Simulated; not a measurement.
# An interface of Cu on C, part 2 of 4

Aim: for C, strain Cu to the base's plane, then build the interface, and read its line-up and energy.

DFT PBE+D3(BJ), scalar-relativistic, plane waves, PAW.

## 7. Single point of the strained film

input.yaml

```yaml
crystal:
  lattice:
    - [2.4646534783, 1.47e-08, 0.0003543312]
    - [-1.2313541587, 2.135013748, -0.0003543312]
    - [-1.2316988814, 0.7114958315, 2.0911549776]
  atoms:
    - { symbol: Cu, position: [0.0, 0.0, 0.0] }
basis:
  ecutwfc: 420
kpoints:
  mp_grid: { grid: [15, 15, 16] }
hamiltonian:
  xc: pbe
  dispersion: d3bj
scf:
  occupations: { method: gaussian, width: 0.1 }
output:
  forces: true
  stress: true
  eigenvalues: true
```

Run with:

```console
> dft run input.yaml --threads 2 --pin off --max-ram 5120MiB --backend cpu --events-out ev --progress --plain --runs-dir out
```

Standard output, shortened:

```text
Warning: RAYON_NUM_THREADS=2 ignored (pool sized by the plan → 2); use --threads N
[...]
Pseudopotentials: kind: paw
Pseudopotential: Cu, paw, valence charge 19, recommended cutoff 420 eV (normal), Cu.paw
Functional definition: PBE
[...]
Crystal: 1 atoms, lattice volume = 11.005 Å³
Basis set: ecut = 420 eV, 211 PW (Γ), exchange–correlation on 36×36×36 points (8 copies of the dense FFT grid, shifted against one another)
[...]
--- Forces (eV/Å), atoms counted from 1 ---
  atom   1  Cu     0.00000000     0.00000000     0.00000000
[...]
--- Stress (GPa, compression-positive) ---
        7.838048      -0.064774      -0.008101
       -0.064774       7.763333       0.004680
       -0.008101       0.004680       0.085628
  P = ⅓ Tr σ = 5.2290 GPa (52.290 kbar)
--- Band table (eV; the first three rows and the last of 968) ---
  k-point 0: bands = ["-94.4105", "-51.7078", "-51.7073", "-51.6921", "8.3802", "14.9699", "15.1753", "15.1792", "16.0590", "16.0596", "41.1658", "43.6661", "45.2260", "45.2519"]
[...]
```

It took 4.6 s on 2 threads of AMD EPYC 7R43 (Zen 3), shared host; peak memory 0.49 GiB.

## 8. Building the stack

4 atoms of Cu (111) lie on 6 atoms of C (001), repeated as a superlattice. The planes that meet are C and Cu at one interface, C and Cu at the other. The film is shifted by (0, 0) of the plane's vectors.

The stack as built. Its planes from the bottom up:

| plane | atoms per cell | height over the lowest (Å) |
| --- | --- | --- |
| 1 | C2 | 0.00 |
| 2 | C2 | 3.39 |
| 3 | C2 | 6.78 |
| 4 | Cu | 8.91 |
| 5 | Cu | 11.01 |
| 6 | Cu | 13.10 |
| 7 | Cu | 15.19 |

## 9. Relaxing the stack

input.yaml

```yaml
crystal:
  lattice:
    - [2.4646535038, 0.0, 0.0]
    - [-1.2313541842, 2.1350137627, 0.0]
    - [0.0, 0.0, 17.3184436634]
  atoms:
    - { symbol: C, position: [1.3333003377, 0.6666996623, 0.0288709546] }
    - { symbol: C, position: [0.6666996623, 1.3333003377, 0.0288709546] }
    - { symbol: C, position: [1.8333003377, 1.1666996623, 0.2247393149] }
    - { symbol: C, position: [1.1666996623, 1.8333003377, 0.2247393149] }
    - { symbol: C, position: [2.3333003377, 1.6666996623, 0.4206076753] }
    - { symbol: C, position: [1.6666996623, 2.3333003377, 0.4206076753] }
    - { symbol: Cu, position: [1.6666996623, 2.3333003377, 0.5435979417] }
    - { symbol: Cu, position: [1.3335298388, 2.6664701612, 0.6643588572] }
    - { symbol: Cu, position: [1.0003600152, 2.9996399848, 0.7851197727] }
    - { symbol: Cu, position: [0.6671901917, 3.3328098083, 0.9058806881] }
basis:
  ecutwfc: 420
kpoints:
  mp_grid: { grid: [15, 15, 2] }
hamiltonian:
  xc: pbe
  dispersion: d3bj
scf:
  occupations: { method: gaussian, width: 0.1 }
output:
  forces: true
  stress: true
  eigenvalues: true
  populations: true
  write_density: true
  write_potential: true
  elf: true
  volumetric_format: npy
relax:
  adjacent_minimum: "off"
  f_tol: 0.02
  max_steps: 70
  cell: { fix: [a, b, gamma, alpha, beta], stress_tol: 0.15 }
```

Run with:

```console
> dft run input.yaml --threads 2 --pin off --max-ram 5120MiB --backend cpu --events-out ev --progress --plain --runs-dir out
```

Standard output:

```text
Warning: RAYON_NUM_THREADS=2 ignored (pool sized by the plan → 2); use --threads N
[... 9 set-up lines as earlier in the session ...]
Crystal: 10 atoms, lattice volume = 91.131 Å³
Basis set: ecut = 420 eV, 1707 PW (Γ), exchange–correlation on 36×36×240 points (8 copies of the dense FFT grid, shifted against one another)
Bands: 60, of which v1, the nominal top of the filled ones, is band 50 counted from 1 (49 counted from 0)
Symmetry: 2 space group operations
Space group: Cm (ITA 8), of the structure as read, at distance tolerance 4.5e-5 Å
k-points: 128 of 450 (time reversal used)
Non-local potential: C, projectors of the file, l = 0: 2, l = 1: 2, l = 2: 1
[... 2 set-up lines as earlier in the session ...]
PAW one-centre angular grid: C, 110 points (default); XC on 64 Gauss nodes
[... 4 set-up lines as earlier in the session ...]
SCF iter   1: F=—  HF=-28007.930968 eV  |F-HF|=—  |Δ(HF+E_count)|=         —  Δρ=1.93e-2  dr2=6.05e0  ethr=1.77e-3  ⟨swp⟩=5.9  Hψ=27344  notcnv=0  defer=102
preconditioner: auto → LDOS  [metal: Δε(μ)=0.012 eV  Ē_g=10.649 eV  σ=0.100 eV  W_gap=0.06  n_scr=14 (ndim 8)  ℏωp=32.1 eV  f_vac=0.091  D(μ)=2.02/eV (n_scr^D=10)  β→1.0]
SCF iter   2: F=—  HF=-28007.703687 eV  |F-HF|=—  |Δ(HF+E_count)|=   2.27e-1  Δρ=2.07e-2  dr2=2.67e-1  ethr=1.77e-3  ⟨swp⟩=2.1  Hψ=11876  notcnv=0  defer=472
SCF iter   3: F=—  HF=-28007.665128 eV  |F-HF|=—  |Δ(HF+E_count)|=   3.86e-2  Δρ=1.22e-2  dr2=9.24e-2  ethr=2.67e-4  ⟨swp⟩=2.0  Hψ=14331  notcnv=0  defer=475
SCF iter   4: F=—  HF=-28007.643970 eV  |F-HF|=—  |Δ(HF+E_count)|=   2.12e-2  Δρ=3.39e-3  dr2=1.59e-2  ethr=9.24e-5  ⟨swp⟩=2.0  Hψ=13013  notcnv=0  defer=485
SCF iter   5: F=—  HF=-28007.642532 eV  |F-HF|=—  |Δ(HF+E_count)|=   1.44e-3  Δρ=1.22e-3  dr2=3.23e-3  ethr=1.59e-5  ⟨swp⟩=2.0  Hψ=9589  notcnv=0  defer=485
SCF iter   6: F=—  HF=-28007.642264 eV  |F-HF|=—  |Δ(HF+E_count)|=   2.68e-4  Δρ=6.83e-4  dr2=7.96e-4  ethr=3.23e-6  ⟨swp⟩=1.7  Hψ=9031  notcnv=0  defer=483
SCF iter   7: F=—  HF=-28007.642220 eV  |F-HF|=—  |Δ(HF+E_count)|=   4.40e-5  Δρ=7.10e-4  dr2=4.72e-4  ethr=7.96e-7  ⟨swp⟩=2.0  Hψ=10282  notcnv=0  defer=483
SCF iter   8: F=—  HF=-28007.642165 eV  |F-HF|=—  |Δ(HF+E_count)|=   5.43e-5  Δρ=1.32e-4  dr2=2.70e-5  ethr=4.72e-7  ⟨swp⟩=2.0  Hψ=9705  notcnv=0  defer=477
SCF iter   9: F=—  HF=-28007.642136 eV  |F-HF|=—  |Δ(HF+E_count)|=   2.88e-5  Δρ=9.87e-5  dr2=1.46e-5  ethr=2.70e-8  ⟨swp⟩=2.0  Hψ=9477  notcnv=0  defer=477
SCF iter  10: F=—  HF=-28007.642136 eV  |F-HF|=—  |Δ(HF+E_count)|=   5.00e-7  Δρ=6.16e-5  dr2=3.31e-6  ethr=1.46e-8  ⟨swp⟩=2.2  Hψ=10262  notcnv=0  defer=477
SCF iter  11: F=—  HF=-28007.642136 eV  |F-HF|=—  |Δ(HF+E_count)|=   4.23e-7  Δρ=2.20e-5  dr2=7.02e-7  ethr=3.31e-9  ⟨swp⟩=2.0  Hψ=10053  notcnv=0  defer=477
SCF iter  12: F=—  HF=-28007.642136 eV  |F-HF|=—  |Δ(HF+E_count)|=   4.00e-8  Δρ=1.21e-5  dr2=1.67e-7  ethr=7.02e-10  ⟨swp⟩=2.1  Hψ=9469  notcnv=0  defer=477
SCF iter  13: F=-28007.642135 eV  HF=-28007.642136 eV  |F-HF|=4.72e-8  |Δ(HF+E_count)|=   6.39e-9  Δρ=7.03e-6  dr2=4.44e-8  ethr=1.00e-10  ⟨swp⟩=15.2  Hψ=54940  notcnv=0
SCF 1 converged in 13 iterations: F = -28007.642135 eV  dr2 = 4.44e-8
relax step   1: F+E_penalty+E_count = -28007.64213546 eV  Δ(F+E_penalty+E_count) = +0.000e0 eV  max|allowed force component| = 9.595e-1 eV/Å  Δτ_max = 0.0000 Å  P = +8.634 GPa  Ω = 91.131 Å³  fix = [a, b, alpha, beta, gamma]  reactions: a +10.679, b +10.679 GPa; alpha -0.005, beta +0.005, gamma -5.978 GPa/rad  (13 SCF iters, dr2 threshold 1.00e-7 eV, accepted)
[... from here on, the SCF cycles and remarks between the steps are left out ...]
relax step   2: F+E_penalty+E_count = -28007.72760317 eV  Δ(F+E_penalty+E_count) = -8.547e-2 eV  max|allowed force component| = 7.417e-1 eV/Å  Δτ_max = 0.1253 Å  P = +8.498 GPa  Ω = 89.773 Å³  energy of the carried Pulay correction = +3.444e-3 eV  fix = [a, b, alpha, beta, gamma]  reactions: a +10.218, b +10.218 GPa; alpha -0.006, beta +0.006, gamma -5.790 GPa/rad  (10 SCF iters, dr2 threshold 1.00e-6 eV, accepted)
relax step   3: F+E_penalty+E_count = -28007.91589944 eV  Δ(F+E_penalty+E_count) = -1.883e-1 eV  max|allowed force component| = 4.106e-1 eV/Å  Δτ_max = 0.1204 Å  P = +7.579 GPa  Ω = 91.108 Å³  energy of the carried Pulay correction = +5.857e-5 eV  fix = [a, b, alpha, beta, gamma]  reactions: a +8.886, b +8.886 GPa; alpha -0.002, beta +0.002, gamma -4.925 GPa/rad  (9 SCF iters, dr2 threshold 1.00e-6 eV, accepted)
relax step   4: F+E_penalty+E_count = -28008.16182886 eV  Δ(F+E_penalty+E_count) = -2.459e-1 eV  max|allowed force component| = 4.955e-1 eV/Å  Δτ_max = 0.1627 Å  P = +5.081 GPa  Ω = 95.490 Å³  energy of the carried Pulay correction = -1.072e-2 eV  fix = [a, b, alpha, beta, gamma]  reactions: a +5.575, b +5.575 GPa; alpha -0.004, beta +0.004, gamma -2.901 GPa/rad  (9 SCF iters, dr2 threshold 1.00e-6 eV, accepted)
relax step   5: F+E_penalty+E_count = -28008.24871553 eV  Δ(F+E_penalty+E_count) = -8.689e-2 eV  max|allowed force component| = 2.780e-1 eV/Å  Δτ_max = 0.1173 Å  P = +2.147 GPa  Ω = 99.931 Å³  energy of the carried Pulay correction = -2.114e-2 eV  fix = [a, b, alpha, beta, gamma]  reactions: a +3.309, b +3.309 GPa; alpha -0.003, beta +0.003, gamma -1.908 GPa/rad  (10 SCF iters, dr2 threshold 1.00e-6 eV, accepted)
relax step   6: F+E_penalty+E_count = -28008.26340692 eV  Δ(F+E_penalty+E_count) = -1.469e-2 eV  max|allowed force component| = 2.403e-2 eV/Å  Δτ_max = 0.0857 Å  P = +2.283 GPa  Ω = 98.864 Å³  energy of the carried Pulay correction = -1.868e-2 eV  fix = [a, b, alpha, beta, gamma]  reactions: a +3.250, b +3.250 GPa; alpha -0.001, beta +0.001, gamma -1.836 GPa/rad  (10 SCF iters, dr2 threshold 1.00e-6 eV, accepted)
relax step   7: F+E_penalty+E_count = -28008.26578298 eV  Δ(F+E_penalty+E_count) = -2.376e-3 eV  max|allowed force component| = 3.597e-2 eV/Å  Δτ_max = 0.1011 Å  P = +2.158 GPa  Ω = 98.859 Å³  energy of the carried Pulay correction = -1.867e-2 eV  fix = [a, b, alpha, beta, gamma]  reactions: a +3.163, b +3.163 GPa; alpha +0.000, beta -0.000, gamma -1.693 GPa/rad  (8 SCF iters, dr2 threshold 3.01e-7 eV, accepted)
relax step   8: F+E_penalty+E_count = -28008.26241948 eV  Δ(F+E_penalty+E_count) = +3.364e-3 eV  max|allowed force component| = 8.882e-2 eV/Å  Δτ_max = 0.1956 Å  P = +2.014 GPa  Ω = 98.972 Å³  energy of the carried Pulay correction = -1.893e-2 eV  fix = [a, b, alpha, beta, gamma]  (10 SCF iters, dr2 threshold 8.09e-8 eV, rejected (line search))
relax step   9: F+E_penalty+E_count = -28008.26646492 eV  Δ(F+E_penalty+E_count) = -6.819e-4 eV  max|allowed force component| = 2.567e-2 eV/Å  Δτ_max = 0.0964 Å  P = +2.040 GPa  Ω = 99.039 Å³  energy of the carried Pulay correction = -1.908e-2 eV  fix = [a, b, alpha, beta, gamma]  reactions: a +3.113, b +3.113 GPa; alpha +0.004, beta -0.004, gamma -1.595 GPa/rad  (12 SCF iters, accepted)
relax step  10: F+E_penalty+E_count = -28008.26674744 eV  Δ(F+E_penalty+E_count) = -2.825e-4 eV  max|allowed force component| = 1.881e-2 eV/Å  Δτ_max = 0.0211 Å  P = +2.058 GPa  Ω = 99.003 Å³  energy of the carried Pulay correction = -1.900e-2 eV  fix = [a, b, alpha, beta, gamma]  reactions: a +3.121, b +3.121 GPa; alpha +0.004, beta -0.004, gamma -1.603 GPa/rad  (9 SCF iters, dr2 threshold 4.12e-8 eV, accepted)
relax step  11: F+E_penalty+E_count = -28008.30585290 eV  Δ(F+E_penalty+E_count) = -3.911e-2 eV  max|allowed force component| = 1.880e-2 eV/Å  Δτ_max = 0.0000 Å  P = +2.524 GPa  Ω = 99.003 Å³  fix = [a, b, alpha, beta, gamma]  reactions: a +3.279, b +3.279 GPa; alpha +0.004, beta -0.004, gamma -1.694 GPa/rad  stress off target by 1.01e0 GPa on what of the cell is left free  SCF on the basis re-selected at this cell (its energy is not comparable with the rows above)  (10 SCF iters)
relax step  12: F+E_penalty+E_count = -28008.30785145 eV  Δ(F+E_penalty+E_count) = -1.999e-3 eV  max|allowed force component| = 1.934e-2 eV/Å  Δτ_max = 0.0252 Å  P = +2.287 GPa  Ω = 99.939 Å³  energy of the carried Pulay correction = -2.303e-3 eV  fix = [a, b, alpha, beta, gamma]  reactions: a +3.167, b +3.167 GPa; alpha +0.003, beta -0.003, gamma -1.640 GPa/rad  (8 SCF iters, dr2 threshold 1.00e-6 eV, accepted)
relax step  13: F+E_penalty+E_count = -28008.30703522 eV  Δ(F+E_penalty+E_count) = +8.162e-4 eV  max|allowed force component| = 1.871e-2 eV/Å  Δτ_max = 0.0359 Å  P = +1.998 GPa  Ω = 100.666 Å³  energy of the carried Pulay correction = -4.175e-3 eV  fix = [a, b, alpha, beta, gamma]  reactions: a +2.955, b +2.955 GPa; alpha +0.003, beta -0.003, gamma -1.522 GPa/rad  (9 SCF iters, dr2 threshold 6.94e-7 eV, accepted)
relax step  14: F+E_penalty+E_count = -28008.30651138 eV  Δ(F+E_penalty+E_count) = +5.238e-4 eV  max|allowed force component| = 1.320e-2 eV/Å  Δτ_max = 0.0327 Å  P = +1.905 GPa  Ω = 100.889 Å³  energy of the carried Pulay correction = -4.765e-3 eV  fix = [a, b, alpha, beta, gamma]  reactions: a +2.927, b +2.927 GPa; alpha +0.002, beta -0.002, gamma -1.537 GPa/rad  (13 SCF iters, accepted)
relax step  15: F+E_penalty+E_count = -28008.30711472 eV  Δ(F+E_penalty+E_count) = -6.033e-4 eV  max|allowed force component| = 5.572e-3 eV/Å  Δτ_max = 0.0211 Å  P = +1.968 GPa  Ω = 100.730 Å³  energy of the carried Pulay correction = -4.343e-3 eV  fix = [a, b, alpha, beta, gamma]  reactions: a +2.958, b +2.958 GPa; alpha +0.002, beta -0.002, gamma -1.546 GPa/rad  (12 SCF iters, accepted)
relax step  16: F+E_penalty+E_count = -28008.31176005 eV  Δ(F+E_penalty+E_count) = -4.645e-3 eV  max|allowed force component| = 5.292e-3 eV/Å  Δτ_max = 0.0000 Å  P = +1.975 GPa  Ω = 100.730 Å³  fix = [a, b, alpha, beta, gamma]  reactions: a +2.937, b +2.937 GPa; alpha +0.002, beta -0.002, gamma -1.534 GPa/rad  stress off target by 5.14e-2 GPa on what of the cell is left free  SCF on the basis re-selected at this cell (its energy is not comparable with the rows above)  (7 SCF iters)
basis re-selected at this cell: Δ(F+E_penalty+E_count) = -4.645e-3 eV, ΔP = +0.007 GPa vs the last step (what re-selecting the basis moved, of the pressure what is left beyond the Pulay correction that the steps carried, after the strain that the cell walked since its last selection, with what the two solves' SCF thresholds leave and, on support functions, any second-order correction that the steps lacked; it is no measure of the basis error at this ecutwfc). This SCF's stress stands 5.14e-2 GPa from its target on what of the cell is left free (relax.cell.stress_tol is 1.50e-1 GPa) and its largest allowed force component is 5.29e-3 eV/Å (relax.f_tol is 2.00e-2 eV/Å): within both
SCF converged after 7 iterations
Free energy (F): -28008.311760 eV
Harris-Foulkes:  -28008.311760 eV  (|F-HF|=2.11e-10)
Internal energy: -28008.301486 eV  (E = F + TS)
E sigma→0 (E₀):  -28008.306623 eV
Entropy (-TS):   -0.010274 eV (-1.027 meV/atom)
Fermi energy:    11.708749 eV
--- Per-component energies (eV) ---
  E_band       = -1775.710606
  E_kinetic    = 1748.705595
  E_local      = -72334.092545  (includes V_loc(G=0)·N_el)
  E_nonlocal   = 1723.762830
  E_hartree    = 34877.106842
  E_xc         = -647.249171
  E_vxc        = -820.269475  (∫ρ·V_xc dr)
  E_paw        = -7247.562699  (= ΣΔE_a)
  E_vpaw       = -1848.031464  (= ΣTr[D̂ρ^β])
  E_aug_tail   = 0.001256  (compensation charges beyond the density's cutoff)
  E_ewald      = 13874.179132
  E_disp       = -3.152727  (pairwise vdW)
  E_smearing   = -0.010274  (= −TS)
  E_closure    = 0.000000  (closes the sum)
  Σ components = -28008.311760   (vs F -28008.311760, Δ=0.00e0)
--- Forces (eV/Å), atoms counted from 1 ---
  atom   1  C      0.00138946    -0.00080263     0.00529305
  atom   2  C     -0.00134653     0.00077783    -0.00526071
  atom   3  C      0.00433115    -0.00250191     0.00029021
  atom   4  C     -0.00424146     0.00245010     0.00007048
  atom   5  C      0.00167503    -0.00096759    -0.00299881
  atom   6  C     -0.00113663     0.00065658     0.00314905
  atom   7  Cu    -0.00007606     0.00004394    -0.00012975
  atom   8  Cu    -0.00040217     0.00023232     0.00026024
  atom   9  Cu    -0.00078607     0.00045407     0.00125575
  atom  10  Cu     0.00059329    -0.00034271    -0.00191833
  max |Σ_I F_I| component: 1.12e-5 eV/Å
--- Stress (GPa, compression-positive) ---
        3.006494      -0.120129       0.002663
       -0.120129       2.867927      -0.001538
        0.002663      -0.001538       0.051396
  P = ⅓ Tr σ = 1.9753 GPa (19.753 kbar)
--- Band table (eV; the first three rows and the last of 128) ---
  k-point 0: bands = ["-101.1308", "-101.1224", "-100.8437", "-100.8393", "-58.5305", "-58.4662", "-58.4384", "-58.4383", "-58.4295", "-58.4294", "-58.1765", "-58.1765", "-58.1725", "-58.1725", "-58.1645", "-58.1594", "-8.1632", "-8.1072", "-7.8919", "2.0763", "2.9486", "3.5215", "3.5475", "4.5581", "5.2241", "6.0032", "8.1834", "8.2649", "8.3832", "8.3898", "8.3927", "8.3998", "8.4408", "8.4452", "8.5084", "8.5120", "8.5447", "8.5527", "8.6058", "8.7474", "8.7515", "8.7874", "8.7913", "9.3754", "9.3780", "9.5541", "9.5557", "9.8637", "9.8640", "9.9810", "9.9813", "10.5127", "11.3502", "16.9464", "17.3866", "19.7619", "19.7680", "19.7722", "19.7777", "19.9245"]
[... 3 lines left out ...]
--- Relaxed structure (14 steps of the walk, 13 accepted, 2 SCFs on fresh bases) ---
  F+E_penalty+E_count = -28008.31176005 eV   max|allowed force component| = 5.292e-3 eV/Å   (the final SCF, on the basis selected at the relaxed cell)
  cell:  # Å, volume = 100.7296 Å³
    - [2.464653503807267, 4.191173611017019e-12, -1.1735683676478284e-79]
    - [-1.2313541842, 2.135013762691611, 9.004056030082588e-81]
    - [-8.246342793761603e-79, -4.025644463115579e-79, 19.14257530672303]
  atoms:
    - { symbol: C, position: [1.299979609746351, 0.7000203902536488, 0.05039910627628127] }
    - { symbol: C, position: [0.6333474274370733, 1.3666525725629266, 0.050318306161182096] }
    - { symbol: C, position: [1.9650323149187483, 1.034967685081252, 0.22449073368483982] }
    - { symbol: C, position: [1.298410996974353, 1.7015890030256475, 0.22449152192339822] }
    - { symbol: C, position: [2.297961496569395, 1.702038503430605, 0.3986374851489898] }
    - { symbol: C, position: [1.6313321594426242, 2.3686678405573764, 0.3987174828075902] }
    - { symbol: Cu, position: [1.6356687925865252, 2.364331207413475, 0.5620915926935851] }
    - { symbol: Cu, position: [1.3022857924149138, 2.697714207585087, 0.6707185802746735] }
    - { symbol: Cu, position: [0.9687675069531663, 3.0312324930468333, 0.7794652649596195] }
    - { symbol: Cu, position: [0.6349936109568504, 3.3650063890431507, 0.8880630753698409] }
--- Löwdin populations: 10 sites ---
  site symbol       q [e]
     0      C      3.9683
     1      C      3.9794
     2      C      3.9744
     3      C      3.9634
     4      C      3.9676
     5      C      3.9785
     6     Cu     18.8638
     7     Cu     18.8215
     8     Cu     18.8207
     9     Cu     18.8619
  spilling = 0.008007 (of n_electrons = 100.000000)
```

Wall time 15 min (2 threads of AMD EPYC 7R43 (Zen 3), shared host); peak memory 0.87 GiB.

Step by step:

```csv
step,E - E(step 1) (eV/cell),largest force component (eV/Å),pressure (GPa),volume (Å³)
1,0.0000,0.9595,8.63,91.13
2,-0.0855,0.7417,8.50,89.77
3,-0.2738,0.4106,7.58,91.11
4,-0.5197,0.4955,5.08,95.49
5,-0.6066,0.2780,2.15,99.93
6,-0.6213,0.0240,2.28,98.86
7,-0.6236,0.0360,2.16,98.86
8,-0.6203,0.0888,2.01,98.97
9,-0.6243,0.0257,2.04,99.04
10,-0.6246,0.0188,2.06,99.00
11,-0.6637,0.0188,2.52,99.00
12,-0.6657,0.0193,2.29,99.94
13,-0.6649,0.0187,2.00,100.67
14,-0.6644,0.0132,1.91,100.89
15,-0.6650,0.0056,1.97,100.73
16,-0.6696,0.0053,1.98,100.73
```

Step 1 is the start. Steps 11, 16 each repeat the geometry before them on a plane-wave basis chosen anew, so the energy can jump there without any move. Step 8 was tried and not accepted.

|  | before | after | change |
| --- | --- | --- | --- |
| a (Å) | 2.465 | 2.465 | 0.0 % |
| b (Å) | 2.465 | 2.465 | 0.0 % |
| c (Å) | 17.318 | 19.143 | +10.5 % |
| volume (Å³/atom) | 9.11 | 10.07 | +10.5 % |
| shortest distance (Å) | 1.423 | 1.423 | 0.0 % |
| space group (0.01 Å) | Cm | Cm | same |

The run keeps the 2 symmetry operations of the start, so it could not have lowered the symmetry.

Plane-averaged electrostatic potential energy of an electron across the stack, counted from the Fermi level:

(z (Å), V (eV)): (0.00, 1.29), (0.30, -3.64), (0.90, -28.09), (1.20, -23.19), (1.50, -8.56), (1.79, -0.28), (2.39, 3.41), (2.69, 3.60), (2.99, 3.21), (3.59, -2.38), (3.89, -14.46), (4.19, -27.12), (4.49, -24.73), (5.08, -0.82), (5.38, 2.32), (5.68, 3.38), (6.28, 3.26), (6.58, 2.00), (6.88, -1.58), (7.18, -12.33), (7.78, -26.35), (8.08, -12.81), (8.37, -1.76), (8.97, 3.14), (9.27, 3.21), (9.57, 2.33), (9.87, -0.23), (10.47, -16.00), (10.77, -18.96), (11.07, -15.66), (11.67, -0.97), (11.96, -1.39), (12.26, -8.42), (12.56, -16.52), (13.16, -15.58), (13.46, -7.04), (13.76, -0.96), (14.36, -8.76), (14.66, -16.72), (14.96, -19.15), (15.25, -15.33), (15.85, -0.84), (16.15, -1.62), (16.45, -9.00), (17.05, -18.88), (17.35, -14.74), (17.65, -5.88), (17.95, 0.52), (18.54, 3.23), (18.84, 2.94)

By site:

| atom | Löwdin electrons |
| --- | --- |
| C1 | 3.97 |
| C2 | 3.98 |
| C3 | 3.97 |
| C4 | 3.96 |
| C5 | 3.97 |
| C6 | 3.98 |
| Cu7 | 18.86 |
| Cu8 | 18.82 |
| Cu9 | 18.82 |
| Cu10 | 18.86 |

The Löwdin counts miss 0.80 of the 100 electrons, which the atomic orbitals do not span, so they are no charges.

Axes a, b and c in the maps are those of this run's conventional cell (a, b, c = 4.268, 2.466, 19.143 Å).

Density in a lattice plane of the grid's cell (edges 4.27 and 19.14 Å, at 0.000 of the third edge), which holds C and Cu.

Values in e/Å³, 12 rows by 6 columns:
```
 0.19  0.21  0.19  1.12  6.00  0.38
 0.37  0.21  0.17  0.27  0.37  0.30
 4.67  0.41  0.22  0.24  0.20  1.08
 0.26  5.14 49.85  0.77  0.26  0.30
 0.23  0.27  0.26  1.97 14.59  0.55
 0.07  0.07  0.08  0.10  0.12  0.08
 0.14  0.92  1.48  1.43  1.46  0.42
 0.03  0.08  0.10  0.09  0.10  0.05
 1.18  1.04  1.14  0.33  0.13  0.70
 0.17  0.15  0.16  0.07  0.04  0.12
 0.10  0.49  0.82  0.70  0.82  0.26
 0.05  0.18  0.26  0.24  0.28  0.11
```
Columns run along the first of these edges and rows up along the second, over one cell in 6 and 12 even steps from the bottom left corner. Atoms in the plane (fractional): C at (0.30, 0.05), C at (0.63, 0.05), C at (0.97, 0.22), C at (0.30, 0.22), C at (0.30, 0.40), C at (0.63, 0.40), Cu at (0.64, 0.56), Cu at (0.30, 0.67), Cu at (0.97, 0.78), Cu at (0.63, 0.89).

ELF in the same plane.

Ten even steps from '0' (0.01) to '9' (0.92):
```
111111
323271
322122
512222
213221
312122
225132
223121
323271
111111
035551
051904
046661
100000
595306
595306
100000
046661
051904
035551
```
Columns run along the first of these edges and rows up along the second, over one cell in 6 and 20 even steps from the bottom left corner. Atoms in the plane (fractional): C at (0.30, 0.05), C at (0.63, 0.05), C at (0.97, 0.22), C at (0.30, 0.22), C at (0.30, 0.40), C at (0.63, 0.40), Cu at (0.64, 0.56), Cu at (0.30, 0.67), Cu at (0.97, 0.78), Cu at (0.63, 0.89).

Both are smooth fields of the valence electrons: close to the nuclei they are not physical.

Outside the cores ELF peaks at 0.94 on the C–C line, 0.7 Å from C.

The plane's vectors are held, so a pressure remains.

[end of part 2 of 4]
